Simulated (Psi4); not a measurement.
**CBrF3 (SMILES FC(F)(F)Br) at CAM-B3LYP/def2-SVP**

Aim: the energy change on altering one bond length of CBrF3 at CAM-B3LYP/def2-SVP, from 2 runs. 

Program for the calculation: Psi4 1.11.

2 further runs of the same task are left out: 2 set aside as unsound or not needed.

**Measured values to compare with.**

From NIST CCCBDB, for the gas: dipole moment 0.64 D.

How close the calculation comes is told below.

### 1 The molecule

The species is CBrF3 (5 atoms), meant as a singlet with charge 0. As SMILES, `FC(F)(F)Br`. Geometry: relaxed at PBE0-D4/def2-TZVP.

Bond lengths: F1–C2 1.321 Å, C2–F3 1.321 Å, C2–F4 1.321 Å, C2–Br5 1.931 Å. Angles: F1–C2–F3 108.8°, F1–C2–F4 108.8°, F1–C2–Br5 110.1°, F3–C2–F4 108.8°, F3–C2–Br5 110.1°, F4–C2–Br5 110.1°.

### 2 Energy and forces at CAM-B3LYP/def2-SVP

File calc.inp:

```
memory 2200 MB

molecule geom {
  F      0.06991987     0.10202631     2.57469515
  C      0.07710083    -0.17650042     0.09431623
  F     -1.33002704    -2.15116973    -0.49775386
  F      2.41786678    -0.60098960    -0.66096951
  Br    -1.23486043     2.82665234    -1.51025022
  units bohr
  symmetry c1
  no_reorient
  no_com
}

set globals {
  puream true
  e_convergence 1e-09
  d_convergence 1e-08
  scf_type pk
  dft_radial_points 99
  dft_spherical_points 590
}

energy_value, wavefunction = gradient('cam-b3lyp/def2-SVP', return_wfn=True)
print_variables()
```

Launch:

```sh
psi4 -i calc.inp -o calc.out -n 1
```

calc.out, cut to the lines that bear on the results:

```text
[...]
  Running in c1 symmetry.
[...]
  Nuclear repulsion =  368.321308414736336
[...]
  Multiplicity = 1
[...]
  Nalpha       = 34
  Nbeta        = 34
[...]
    Number of basis functions: 88
[...]
   @RKS iter   1: -2910.88050484086534   -1.23047e+00   1.60379e-02 DIIS/ADIIS
[...]
   @RKS iter  10: -2911.25564425688162   -6.82121e-11   9.80458e-09 DIIS
[...]
    Orbital Energies [Eh]
    ---------------------
    Doubly Occupied:
       1A   -482.885544     2A    -62.562300     3A    -56.396657
       4A    -56.392589     5A    -56.392589     6A    -24.824834
       7A    -24.824754     8A    -24.824753     9A    -10.567379
      10A     -8.792164    11A     -6.628418    12A     -6.613808
      13A     -6.613808    14A     -2.744374    15A     -2.740221
      16A     -2.740221    17A     -2.728733    18A     -2.728733
      19A     -1.423148    20A     -1.323818    21A     -1.323817
      22A     -0.918348    23A     -0.782673    24A     -0.702091
      25A     -0.702090    26A     -0.664286    27A     -0.571701
      28A     -0.571700    29A     -0.535339    30A     -0.535338
      31A     -0.508929    32A     -0.462520    33A     -0.381932
      34A     -0.381932
[...]
  @RKS Final Energy: -2911.25564425688162
   => Energetics <=
    Nuclear Repulsion Energy =            368.3213084147363361
    One-Electron Energy =               -4783.3865823115884268
    Two-Electron Energy =                1602.7077655710206727
    DFT Exchange-Correlation Energy =     -98.8981359310502199
    Empirical Dispersion Energy =           0.0000000000000000
    VV10 Nonlocal Energy =                  0.0000000000000000
    Total Energy =                      -2911.2556442568811690
[...]
 Multipole Moments:
 ------------------------------------------------------------------------------------
     Multipole            Electronic (a.u.)      Nuclear  (a.u.)        Total (a.u.)
 ------------------------------------------------------------------------------------
 L = 1.  Multiply by 2.5417464519 to convert [e a0] to [Debye]
 Dipole X            :         32.2771763          -32.3376736           -0.0604973
 Dipole Y            :        -73.8841509           74.0226322            0.1384813
 Dipole Z            :         39.4751218          -39.5491143           -0.0739925
 Magnitude           :                                                    0.1682613
[...]
  -Total Gradient:
     Atom            X                  Y                   Z
    ------   -----------------  -----------------  -----------------
       1        0.000036168745     0.000097561849     0.001590756796
       2       -0.000187911089     0.000431434788    -0.000231496748
       3       -0.000850637603    -0.001326172824    -0.000339440247
       4        0.001494286227    -0.000354481251    -0.000438252509
       5       -0.000490646960     0.001127213758    -0.000602766109
[...]
```

Wall time 13 s (1 thread of Intel Xeon 6975P-C (Granite Rapids), shared host); peak memory 0.92 GiB.

### 3 The distorted shape

File cbrf3_ase.py:

```python
import numpy as np
from ase.calculators.psi4 import Psi4
from ase import Atoms

a = Atoms(['F', 'C', 'F', 'F', 'Br'], positions=[
    [0.260412, 0.367511, 1.456474],
    [0.264212, 0.220121, 0.143914],
    [-0.703820, -1.138350, -0.263400],
    [1.502892, -0.004509, -0.255766],
    [-0.430048, 1.809321, -0.705186],
])
calc = Psi4(atoms=a, method='cam-b3lyp', basis='def2-SVP', memory='2200MB', num_threads=1, charge=0, multiplicity=1, label='cbrf3')
calc.psi4.set_options({'puream': True, 'e_convergence': 1e-09, 'd_convergence': 1e-08, 'scf_type': 'pk', 'dft_radial_points': 99, 'dft_spherical_points': 590})
a.calc = calc

forces = a.get_forces()
print(f'energy: {a.get_potential_energy():.6f} eV')
print('forces / eV A^-1')
print(np.round(forces, 5))
```

Launch:

```sh
python cbrf3_ase.py
```

cbrf3.dat, cut to the lines that bear on the results:

```text
[...]
  Running in c1 symmetry.
[...]
  Nuclear repulsion =  351.662603009388931
[...]
  Multiplicity = 1
[...]
  Nalpha       = 34
  Nbeta        = 34
[...]
    Number of basis functions: 88
[...]
   @RKS iter   1: -2910.77624532911568   -1.54748e+00   1.63162e-02 DIIS/ADIIS
[...]
   @RKS iter  12: -2911.19386838293804   -2.18279e-11   6.83199e-09 DIIS
[...]
  @RKS Final Energy: -2911.19386838293804
   => Energetics <=
    Nuclear Repulsion Energy =            351.6626030093889312
    One-Electron Energy =               -4749.9568046313997911
    Two-Electron Energy =                1585.8768806984855928
    DFT Exchange-Correlation Energy =     -98.7765474594119155
    Empirical Dispersion Energy =           0.0000000000000000
    VV10 Nonlocal Energy =                  0.0000000000000000
    Total Energy =                      -2911.1938683829380352
[...]
 Multipole Moments:
 ------------------------------------------------------------------------------------
     Multipole            Electronic (a.u.)      Nuclear  (a.u.)        Total (a.u.)
 ------------------------------------------------------------------------------------
 L = 1.  Multiply by 2.5417464519 to convert [e a0] to [Debye]
 Dipole X            :         -1.5668422            1.8146693            0.2478271
 Dipole Y            :          5.3354321           -4.5683673            0.7670648
 Dipole Z            :         -2.2962677            2.3094392            0.0131715
 Magnitude           :                                                    0.8062135
[...]
  -Total Gradient:
     Atom            X                  Y                   Z
    ------   -----------------  -----------------  -----------------
       1        0.008479378022     0.016047217000     0.025539074082
       2        0.025952002700     0.043269965915     0.009429452795
       3       -0.064805499203    -0.087707154866    -0.027972240849
       4        0.029565278011     0.009733268329    -0.003527896404
       5        0.000824354816     0.018635076579    -0.003452442735
[...]
```

The script printed:

```text
energy: -79217.620144 eV
forces / eV A^-1
[[-0.43603 -0.82518 -1.31327]
 [-1.33451 -2.22503 -0.48488]
 [ 3.33243  4.51008  1.43839]
 [-1.52031 -0.5005   0.18141]
 [-0.04239 -0.95825  0.17753]]
```

Run time: 13 s. Hardware: 1 thread of Intel Xeon 6975P-C (Granite Rapids), shared host; peak memory 0.94 GiB.

### 4 What came out

At CAM-B3LYP/def2-SVP:

| quantity | value |
| --- | --- |
| first shape: total energy | -2911.25564 Eh |
| first shape: dipole moment | 0.43 D |
| first shape: HOMO energy | -10.39 eV |
| first shape: LUMO energy | 0.70 eV |
| first shape: HOMO–LUMO gap | 11.10 eV |
| first shape: largest force on an atom | 0.083 eV/Å |
| distorted shape: total energy | -2911.19387 Eh |
| distorted shape: dipole moment | 2.05 D |
| distorted shape: HOMO energy | -10.78 eV |
| distorted shape: LUMO energy | -0.73 eV |
| distorted shape: HOMO–LUMO gap | 10.05 eV |
| distorted shape: largest force on an atom | 5.789 eV/Å |
| energy change with the C2–F3 bond stretched from 1.321 to 1.717 Å | 1.681 eV |

What this shows: With the C2–F3 bond stretched from 1.321 to 1.717 Å the energy rises by 1.68 eV (162 kJ/mol). The first shape isn't relaxed at this level, so the change isn't measured from a minimum. Experiment gives 0.64 D for the dipole moment (NIST CCCBDB), so the computed value is 0.21 D (33 %) too low.
